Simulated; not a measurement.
# Pb (Lead) (111): surface energy and levels, part 2 of 3

Aim: for Pb (Lead), find the bulk's equilibrium cell, then cut the (111) surface, relax it and get its surface energy and levels.

DFT PBE, scalar-relativistic, plane waves, PAW. Earlier steps stand in the parts before.

### 4 Bulk reference on the slab's mesh

input.yaml reads:

```yaml
crystal:
  lattice:
    - [3.5652294249, 0.0, 0.0]
    - [-1.7826147125, 3.0875792523, 0.0]
    - [1.7826147125, 1.0291930841, 2.9109976357]
  atoms:
    - { symbol: Pb, position: [0.0, 0.0, 0.0] }
basis:
  ecutwfc: 420
kpoints:
  mp_grid: { grid: [12, 12, 12] }
hamiltonian:
  xc: pbe
scf:
  occupations: { method: gaussian, width: 0.1 }
output:
  forces: true
  stress: true
  eigenvalues: true
  write_density: true
  write_potential: true
  elf: true
  volumetric_format: npy
```

On the command line:

```
dft run input.yaml --threads 1 --pin off --max-ram 2560MiB --backend cpu --events-out ev --progress --plain --runs-dir out
```

Output:

```text
Warning: RAYON_NUM_THREADS=1 ignored (pool sized by the plan → 1); use --threads N
Engine: dft, aarch64-unknown-linux-gnu
Pseudopotentials: kind: paw
Pseudopotential: Pb, paw, valence charge 14, recommended cutoff 420 eV (normal), Pb.paw
Functional definition: PBE
  parameter kappa = 0.804
  parameter beta = 0.06672455060314922
  exchange = pbe_x(kappa = kappa, mu = beta*pi^2/3)
  correlation = pbe_c(beta = beta)
Crystal: 1 atoms, lattice volume = 32.044 Å³
Basis set: ecut = 420 eV, 609 PW (Γ), exchange–correlation on 48×48×48 points (8 copies of the dense FFT grid, shifted against one another)
Bands: 11, of which v1, the nominal top of the filled ones, is band 7 counted from 1 (6 counted from 0)
Symmetry: 48 space group operations
Space group: Fm-3m (ITA 225), of the structure as read, at distance tolerance 3.2e-5 Å
k-points: 72 of 1728
Non-local potential: Pb, projectors of the file, l = 0: 2, l = 1: 2, l = 2: 2, l = 3: 2
PAW form: soft (Blöchl's): semilocal exchange-correlation on the pseudo side does not see the compensation charge
PAW one-centre angular grid: Pb, 590 points (default); XC on 64 Gauss nodes
Initial density: superposition of atomic densities (neutral atoms: chi_scale 0, normalization atom), corrected by the library's trained network
Initial wavefunctions: pseudopotential atomic-orbital guess
Functional: x = pbe(κ = 0.804, μ = 0.2195149727645171), c = pbe(β = 0.06672455060314922)
SCF iter   1: F=—  HF=-11906.405677 eV  |F-HF|=—  |Δ(HF+E_count)|=         —  Δρ=7.02e-4  dr2=1.08e-4  ethr=1.77e-3  ⟨swp⟩=5.5  Hψ=5155  notcnv=0
preconditioner: auto → none  [insulator: Δε(μ)=0.105 eV  Ē_g=19.689 eV  σ=0.100 eV  W_gap=0.51  n_scr=8 (ndim 8)  ℏωp=24.5 eV  f_vac=0.000  D(μ)=1.15/eV (n_scr^D=14)  ε∞_Penn≈2.6]
SCF iter   2: F=—  HF=-11906.405235 eV  |F-HF|=—  |Δ(HF+E_count)|=   4.41e-4  Δρ=4.93e-4  dr2=3.53e-5  ethr=7.69e-7  ⟨swp⟩=2.1  Hψ=1859  notcnv=0
SCF iter   3: F=—  HF=-11906.405250 eV  |F-HF|=—  |Δ(HF+E_count)|=   1.44e-5  Δρ=1.48e-4  dr2=2.96e-6  ethr=2.52e-7  ⟨swp⟩=2.9  Hψ=1324  notcnv=0
SCF iter   4: F=—  HF=-11906.405255 eV  |F-HF|=—  |Δ(HF+E_count)|=   4.82e-6  Δρ=2.07e-5  dr2=1.55e-7  ethr=2.11e-8  ⟨swp⟩=2.0  Hψ=914  notcnv=0
iter 5 did not close the SCF: its close was put off for the readings that it lacked (scf_convergence_deferred on its scf_iter line)
SCF iter   5: F=-11906.405255 eV  HF=-11906.405255 eV  |F-HF|=1.64e-11  |Δ(HF+E_count)|=   1.37e-8  Δρ=1.50e-6  dr2=3.79e-10  ethr=1.11e-9  ⟨swp⟩=2.0  Hψ=1274  notcnv=0
SCF iter   6: F=-11906.405255 eV  HF=-11906.405255 eV  |F-HF|=1.09e-11  |Δ(HF+E_count)|=  1.31e-10  Δρ=2.10e-7  dr2=1.75e-11  ethr=2.71e-12  ⟨swp⟩=5.9  Hψ=4725  notcnv=0
SCF 1 converged in 6 iterations: F = -11906.405255 eV  dr2 = 1.75e-11
SCF converged after 6 iterations
Free energy (F): -11906.405255 eV
Harris-Foulkes:  -11906.405255 eV  (|F-HF|=1.09e-11)
Internal energy: -11906.399519 eV  (E = F + TS)
E sigma→0 (E₀):  -11906.402387 eV
Entropy (-TS):   -0.005736 eV (-5.736 meV/atom)
Fermi energy:    10.211443 eV
--- Per-component energies (eV) ---
  E_band       = -47.230855
  E_kinetic    = 288.351123
  E_local      = -1051.706596  (includes V_loc(G=0)·N_el)
  E_nonlocal   = 349.492807
  E_hartree    = 416.614862
  E_xc         = -220.598803
  E_vxc        = -132.231016  (∫ρ·V_xc dr)
  E_paw        = -10405.331332  (= ΣΔE_a)
  E_vpaw       = -334.366778  (= ΣTr[D̂ρ^β])
  E_aug_tail   = 0.000048  (compensation charges beyond the density's cutoff)
  E_ewald      = -1283.221628
  E_smearing   = -0.005736  (= −TS)
  E_closure    = 0.000000  (closes the sum)
  Σ components = -11906.405255   (vs F -11906.405255, Δ=0.00e0)
--- Forces (eV/Å), atoms counted from 1 ---
  atom   1  Pb    -0.00000000    -0.00000000    -0.00000000
  max |Σ_I F_I| component: 6.78e-32 eV/Å
--- Stress (GPa, compression-positive) ---
        0.202066       0.000000      -0.000000
        0.000000       0.202066      -0.000000
       -0.000000      -0.000000       0.202066
  P = ⅓ Tr σ = 0.2021 GPa (2.021 kbar)
--- Band table (eV; the first three rows and the last of 72) ---
  k-point 0: bands = ["-6.8706", "-6.8706", "-6.8706", "-6.7527", "-6.7527", "-1.2156", "17.1596", "17.1596", "17.1596", "19.8800", "20.8191"]
  k-point 1: bands = ["-6.8705", "-6.8622", "-6.8622", "-6.7531", "-6.7531", "-1.0894", "15.7062", "17.0041", "17.0041", "19.5397", "21.5432"]
  k-point 2: bands = ["-6.8713", "-6.8455", "-6.8455", "-6.7475", "-6.7475", "-0.7118", "13.2549", "16.6281", "16.6281", "19.1454", "22.5054"]
  k-point 71: bands = ["-6.8562", "-6.8168", "-6.8168", "-6.7114", "-6.6084", "3.4827", "8.9017", "8.9017", "10.4763", "20.5995", "22.0177"]
```

Wall time 2.1 s (1 thread of Arm Neoverse V1, shared host); peak memory 0.29 GiB.

Bulk reference and slab share their plane, in-plane mesh and smearing. Its energy with the smearing taken to zero: -11906.4024 eV/atom.

### 5 Cutting the (111) slab

Planes are indexed in the bulk's conventional cell (Fm-3m (No. 225)), a = 5.042 Å, b = 5.042 Å, c = 5.042 Å, α = 90.00°, β = 90.00°, γ = 90.00°.

The slab is a (111) slab, 11.6 Å thick as cut, with 15 Å of vacuum; its outer planes are Pb (top) and Pb (bottom).

The slab as cut. Its planes from the bottom up:

```
plane  atoms per cell  height over the lowest (Å)
    1              Pb                        0.00
    2              Pb                        2.91
    3              Pb                        5.82
    4              Pb                        8.73
    5              Pb                       11.64
```

### 6 The slab as cut, atoms at the bulk's places

A dipole layer in the vacuum cancels the field that periodic copies would set up if the slab's two faces differ.

input.yaml reads:

```yaml
crystal:
  lattice:
    - [3.5652294249, 0.0, 0.0]
    - [-1.7826147125, 3.0875792523, 0.0]
    - [0.0, 0.0, 26.6439905428]
  atoms:
    - { symbol: Pb, position: [0.6666666667, 0.3333333333, 0.2814893658] }
    - { symbol: Pb, position: [0.3333333333, 0.6666666667, 0.3907446829] }
    - { symbol: Pb, position: [0.0, 0.0, 0.5] }
    - { symbol: Pb, position: [0.6666666667, 0.3333333333, 0.6092553171] }
    - { symbol: Pb, position: [0.3333333333, 0.6666666667, 0.7185106342] }
basis:
  ecutwfc: 420
kpoints:
  mp_grid: { grid: [12, 12, 1] }
hamiltonian:
  xc: pbe
scf:
  occupations: { method: gaussian, width: 0.1 }
output:
  forces: true
  stress: true
  eigenvalues: true
  write_density: true
  write_potential: true
  elf: true
  volumetric_format: npy
efield:
  axis: 3
  dipole_correction: true
```

On the command line:

```
dft run input.yaml --threads 1 --pin off --max-ram 2560MiB --backend cpu --events-out ev --progress --plain --runs-dir out
```

Output:

```text
Warning: RAYON_NUM_THREADS=1 ignored (pool sized by the plan → 1); use --threads N
Engine: dft, aarch64-unknown-linux-gnu
Pseudopotentials: kind: paw
Pseudopotential: Pb, paw, valence charge 14, recommended cutoff 420 eV (normal), Pb.paw
Functional definition: PBE
  parameter kappa = 0.804
  parameter beta = 0.06672455060314922
  exchange = pbe_x(kappa = kappa, mu = beta*pi^2/3)
  correlation = pbe_c(beta = beta)
Crystal: 5 atoms, lattice volume = 293.295 Å³
Basis set: ecut = 420 eV, 5639 PW (Γ), exchange–correlation on 48×48×360 points (8 copies of the dense FFT grid, shifted against one another)
Bands: 42, of which v1, the nominal top of the filled ones, is band 35 counted from 1 (34 counted from 0)
Symmetry: 6 space group operations
k-points: 19 of 144 (time reversal used)
Non-local potential: Pb, projectors of the file, l = 0: 2, l = 1: 2, l = 2: 2, l = 3: 2
PAW form: soft (Blöchl's): semilocal exchange-correlation on the pseudo side does not see the compensation charge
PAW one-centre angular grid: Pb, 590 points (default); XC on 64 Gauss nodes
Initial density: superposition of atomic densities (neutral atoms: chi_scale 0, normalization atom), corrected by the library's trained network
Initial wavefunctions: pseudopotential atomic-orbital guess
Functional: x = pbe(κ = 0.804, μ = 0.2195149727645171), c = pbe(β = 0.06672455060314922)
SCF iter   1: F=—  HF=-59531.625380 eV  |F-HF|=—  |Δ(HF+E_count)|=         —  Δρ=9.73e-4  dr2=3.70e-2  ethr=1.77e-3  p=0.000 e·Å  D=9.23e-14 V/Å  ΔV_dip=-0.00 eV  dr2_dipole=4.07e-7  V_vac-E_F(+/−)=3.63/3.63 eV  ⟨swp⟩=8.2  Hψ=3510  notcnv=0
efield: sawtooth ramp at fractional position 0.9500 (placed from the atoms, in the widest stretch of the axis that holds none; the zero of the levels goes with the place), width 0.1000; the density the first Hamiltonian is built on has a dipole p = 0.000 e·Å; the dipole correction subtracts the counter field D = 9.23e-14 V/Å, which shifts the + side's vacuum level by -0.00 eV against the − side's; the planar-averaged density in the ramp window peaks in size at 3.6e-5 e/Å³
preconditioner: auto → LDOS  [metal: Δε(μ)=0.023 eV  Ē_g=15.679 eV  σ=0.100 eV  W_gap=0.13  n_scr=48 (ndim 8)  ℏωp=18.1 eV  f_vac=0.417  D(μ)=4.61/eV (n_scr^D=14)  β→1.0]
SCF iter   2: F=—  HF=-59531.625899 eV  |F-HF|=—  |Δ(HF+E_count)|=   5.19e-4  Δρ=4.08e-4  dr2=3.27e-3  ethr=5.29e-5  p=0.000 e·Å  D=5.43e-6 V/Å  ΔV_dip=-0.00 eV  dr2_dipole=3.03e-7  V_vac-E_F(+/−)=3.68/3.68 eV  ⟨swp⟩=2.2  Hψ=1137  notcnv=0  defer=15
SCF iter   3: F=—  HF=-59531.625941 eV  |F-HF|=—  |Δ(HF+E_count)|=   4.14e-5  Δρ=3.02e-4  dr2=9.26e-4  ethr=4.68e-6  p=0.000 e·Å  D=3.02e-6 V/Å  ΔV_dip=-0.00 eV  dr2_dipole=1.71e-8  V_vac-E_F(+/−)=3.70/3.70 eV  ⟨swp⟩=2.9  Hψ=1485  notcnv=0  defer=15
SCF iter   4: F=—  HF=-59531.625832 eV  |F-HF|=—  |Δ(HF+E_count)|=   1.09e-4  Δρ=6.41e-5  dr2=2.36e-5  ethr=1.32e-6  p=0.000 e·Å  D=2.52e-6 V/Å  ΔV_dip=-0.00 eV  dr2_dipole=9.89e-9  V_vac-E_F(+/−)=3.71/3.71 eV  ⟨swp⟩=2.6  Hψ=1447  notcnv=0  defer=15
SCF iter   5: F=—  HF=-59531.625861 eV  |F-HF|=—  |Δ(HF+E_count)|=   2.88e-5  Δρ=2.29e-5  dr2=6.65e-6  ethr=3.38e-8  p=0.000 e·Å  D=1.22e-6 V/Å  ΔV_dip=-0.00 eV  dr2_dipole=1.75e-9  V_vac-E_F(+/−)=3.71/3.71 eV  ⟨swp⟩=2.0  Hψ=1427  notcnv=0  defer=15
SCF iter   6: F=—  HF=-59531.625860 eV  |F-HF|=—  |Δ(HF+E_count)|=   3.57e-7  Δρ=7.41e-6  dr2=3.96e-7  ethr=9.50e-9  p=0.000 e·Å  D=6.94e-7 V/Å  ΔV_dip=-0.00 eV  dr2_dipole=3.08e-10  V_vac-E_F(+/−)=3.71/3.71 eV  ⟨swp⟩=2.7  Hψ=1435  notcnv=0  defer=15
SCF iter   7: F=-59531.625860 eV  HF=-59531.625860 eV  |F-HF|=2.31e-9  |Δ(HF+E_count)|=   1.66e-7  Δρ=1.72e-6  dr2=1.82e-8  ethr=1.43e-10  p=0.000 e·Å  D=2.38e-7 V/Å  ΔV_dip=-0.00 eV  dr2_dipole=2.05e-11  V_vac-E_F(+/−)=3.71/3.71 eV  ⟨swp⟩=15.4  Hψ=6766  notcnv=0
SCF 1 converged in 7 iterations: F = -59531.625860 eV  dr2 = 1.82e-8
WARN: The output density's exchange-correlation potential varies sharply where the density is thin. Do not read a vacuum level from v_tot or v_xc, or from such a field of the output density. On a cell that repeats whose density bears no net charge and no dipole along the vacuum's axis use v_es (v_loc + v_h of the components); under efield.dipole_correction with no amplitude use v_es + v_field, which holds any external_charges[].barrier, or the levels of the report's work_function block, which leave it out; under a non-zero efield.amplitude the vacuum is tilted and has no level; on a cell that repeats and bears such a dipole with no correction it is tilted too, and efield.dipole_correction with no amplitude gives each side of its ramp a level where efield: is served; in a cell that repeats whose density bears a net charge (total_charge, or a fill off its count) it is curved and has none; of a slab under crystal.periodic whose density bears no net charge use v_es, which has a level on each side, short of where the two are joined; of another it falls or rises all the way out and has none; of a slab beside external_charges read slab_vacuum_level instead, which it has where they leave it neutral. The grid or the basis barely resolves most such structure, and the values can differ between equally converged runs; as a rule a tighter scf.convergence.dr2_threshold does not remove it. Where the density itself ripples (under the LDA too) a higher basis.ecutwfc lessens it. The files hold the spikes' plane waves up to the density's cutoff. Files: v_tot_of_output_density and the like, and their columns of v_z.tsv (output.write_potential); v_xc_of_output_density and the like, and their columns of v_comp_z.tsv (output.write_potential_components). Measured: with its Gaussian average of σ = 0.25 Å subtracted twice, the exchange-correlation potential is over 0.1 eV at 919 of the grid points where the equally averaged density (valence and model cores) is under 1e-3 e/Å³, and 0.647 eV at the most among them, at an averaged density of 5.4e-8 e/Å³. The input density's (outcome.potential() and, of a run that writes arrays, v_tot and v_xc) is over 0.1 eV, so measured, at 2 points of its own thin density, 0.125 eV at the most. See output.write_potential in the manual, Limitations
SCF converged after 7 iterations
Free energy (F): -59531.625860 eV
Harris-Foulkes:  -59531.625860 eV  (|F-HF|=2.31e-9)
Internal energy: -59531.602315 eV  (E = F + TS)
E sigma→0 (E₀):  -59531.614088 eV
Entropy (-TS):   -0.023546 eV (-4.709 meV/atom)
Fermi energy:    3.923378 eV
Dipole field:    D = 0.000005 V/Å  (p = 0.000009 e·Å, saw-weighted, corrected)
Work function:   Φ+ = 3.7119 eV   Φ− = 3.7120 eV
Levels:          The Fermi level and band energies are counted from a zero that moves with the ramp; work functions are not
--- Per-component energies (eV) ---
  E_band       = -676.829017
  E_kinetic    = 1439.663052
  E_local      = -43418.979828  (includes V_loc(G=0)·N_el)
  E_nonlocal   = 1747.475159
  E_hartree    = 20943.179903
  E_xc         = -1101.353871
  E_vxc        = -658.920828  (∫ρ·V_xc dr)
  E_paw        = -52027.005610  (= ΣΔE_a)
  E_vpaw       = -1672.411946  (= ΣTr[D̂ρ^β])
  E_aug_tail   = 0.000247  (compensation charges beyond the density's cutoff)
  E_efield     = 0.000000  (sawtooth field / dipole correction)
  E_vefield    = 0.000000  (∫n·V_field dr)
  E_ewald      = 12885.418633
  E_smearing   = -0.023546  (= −TS)
  E_closure    = -0.000000  (closes the sum)
  Σ components = -59531.625860   (vs F -59531.625860, Δ=0.00e0)
--- Forces (eV/Å), atoms counted from 1 ---
  atom   1  Pb     0.00000000     0.00000000     0.17656261
  atom   2  Pb    -0.00000000     0.00000000    -0.21130445
  atom   3  Pb    -0.00000000    -0.00000000    -0.00000020
  atom   4  Pb     0.00000000     0.00000000     0.21130405
  atom   5  Pb    -0.00000000    -0.00000000    -0.17656228
  max |Σ_I F_I| component: 2.64e-7 eV/Å
--- Stress (GPa, compression-positive) ---
       -0.670116       0.000000       0.000000
       -0.000000      -0.670116       0.000000
        0.000000       0.000000      -0.450997
  P = ⅓ Tr σ = -0.5971 GPa (-5.971 kbar)
--- Band table (eV; the first three rows and the last of 19) ---
  k-point 0: bands = ["-13.2320", "-13.2313", "-13.2254", "-13.2013", "-13.2013", "-13.1742", "-13.1742", "-13.1730", "-13.1730", "-13.1567", "-13.1567", "-13.1551", "-13.1532", "-13.1366", "-13.1366", "-13.0725", "-13.0725", "-13.0723", "-13.0723", "-13.0675", "-13.0675", "-12.9817", "-12.9817", "-12.9546", "-12.9546", "-7.3800", "-6.9342", "-6.2696", "-5.3860", "-4.5664", "0.4446", "1.8267", "3.6827", "5.7012", "7.1550", "7.4145", "8.8246", "8.8852", "9.2532", "9.2532", "9.5868", "9.5868"]
  k-point 1: bands = ["-13.2255", "-13.2250", "-13.2224", "-13.2032", "-13.1886", "-13.1781", "-13.1775", "-13.1613", "-13.1607", "-13.1598", "-13.1478", "-13.1476", "-13.1465", "-13.1320", "-13.1263", "-13.0841", "-13.0803", "-13.0751", "-13.0703", "-13.0648", "-13.0608", "-12.9876", "-12.9818", "-12.9637", "-12.9541", "-7.2680", "-6.8235", "-6.1622", "-5.2853", "-4.4761", "0.5701", "1.9351", "3.7660", "5.7557", "7.2248", "7.5006", "8.0047", "8.3866", "8.6572", "8.8004", "8.9260", "9.1116"]
  k-point 2: bands = ["-13.2364", "-13.2226", "-13.2199", "-13.1916", "-13.1737", "-13.1707", "-13.1696", "-13.1583", "-13.1506", "-13.1424", "-13.1329", "-13.1257", "-13.1195", "-13.1194", "-13.1078", "-13.1016", "-13.0865", "-13.0749", "-13.0572", "-13.0530", "-13.0445", "-13.0009", "-12.9862", "-12.9822", "-12.9527", "-6.9331", "-6.4929", "-5.8426", "-4.9876", "-4.2112", "0.9376", "2.2421", "3.9542", "5.5991", "6.0094", "6.5396", "6.7523", "7.4755", "7.6073", "7.8626", "7.9740", "8.2176"]
  k-point 18: bands = ["-13.2198", "-13.2198", "-13.2133", "-13.1911", "-13.1718", "-13.1718", "-13.1326", "-13.1270", "-13.1270", "-13.1074", "-13.1074", "-13.0818", "-13.0818", "-13.0785", "-13.0779", "-13.0372", "-13.0264", "-13.0264", "-13.0240", "-13.0238", "-12.9989", "-12.9989", "-12.9655", "-12.9511", "-12.9511", "-3.3420", "-3.2815", "-3.2815", "-3.1791", "-3.1791", "1.6134", "1.6614", "1.6614", "2.0741", "2.4310", "2.4310", "3.0563", "3.3179", "3.3179", "3.7456", "5.9818", "5.9818"]
```

Run time: 31 s. Hardware: 1 thread of Arm Neoverse V1, shared host; peak memory 0.48 GiB.

Read from this run: work function 3.71 eV.

Density in a lattice plane of the grid's cell (edges 3.57 and 26.64 Å, at 0.333 of the third edge), which holds Pb.

Ten even steps from '0' (0.00 e/Å³) to '9' (8.12 e/Å³):
```
000000
000000
000000
000000
000000
000000
000000
000393
000000
000000
000000
000000
000000
000252
000010
000000
000000
000000
000000
000000
```
Columns run along the first of these edges and rows up along the second, over one cell in 6 and 20 even steps from the bottom left corner. Atoms in the plane (fractional): Pb at (0.67, 0.28), Pb at (0.67, 0.61).

ELF in the same plane.

Ten even steps from '0' (0.00) to '9' (0.43):
```
000000
000000
000000
222111
898535
787545
545787
848606
454565
898545
454323
898535
565565
747828
848999
212454
000000
000000
000000
000000
```
Columns run along the first of these edges and rows up along the second, over one cell in 6 and 20 even steps from the bottom left corner. Atoms in the plane (fractional): Pb at (0.67, 0.28), Pb at (0.67, 0.61).

Both are smooth fields of the valence electrons: close to the nuclei they are not physical.

Outside the cores ELF peaks at 0.46 beside Pb, off the lines to its neighbours, 1.5 Å from Pb.

(Part 2 of 3 ends here.)
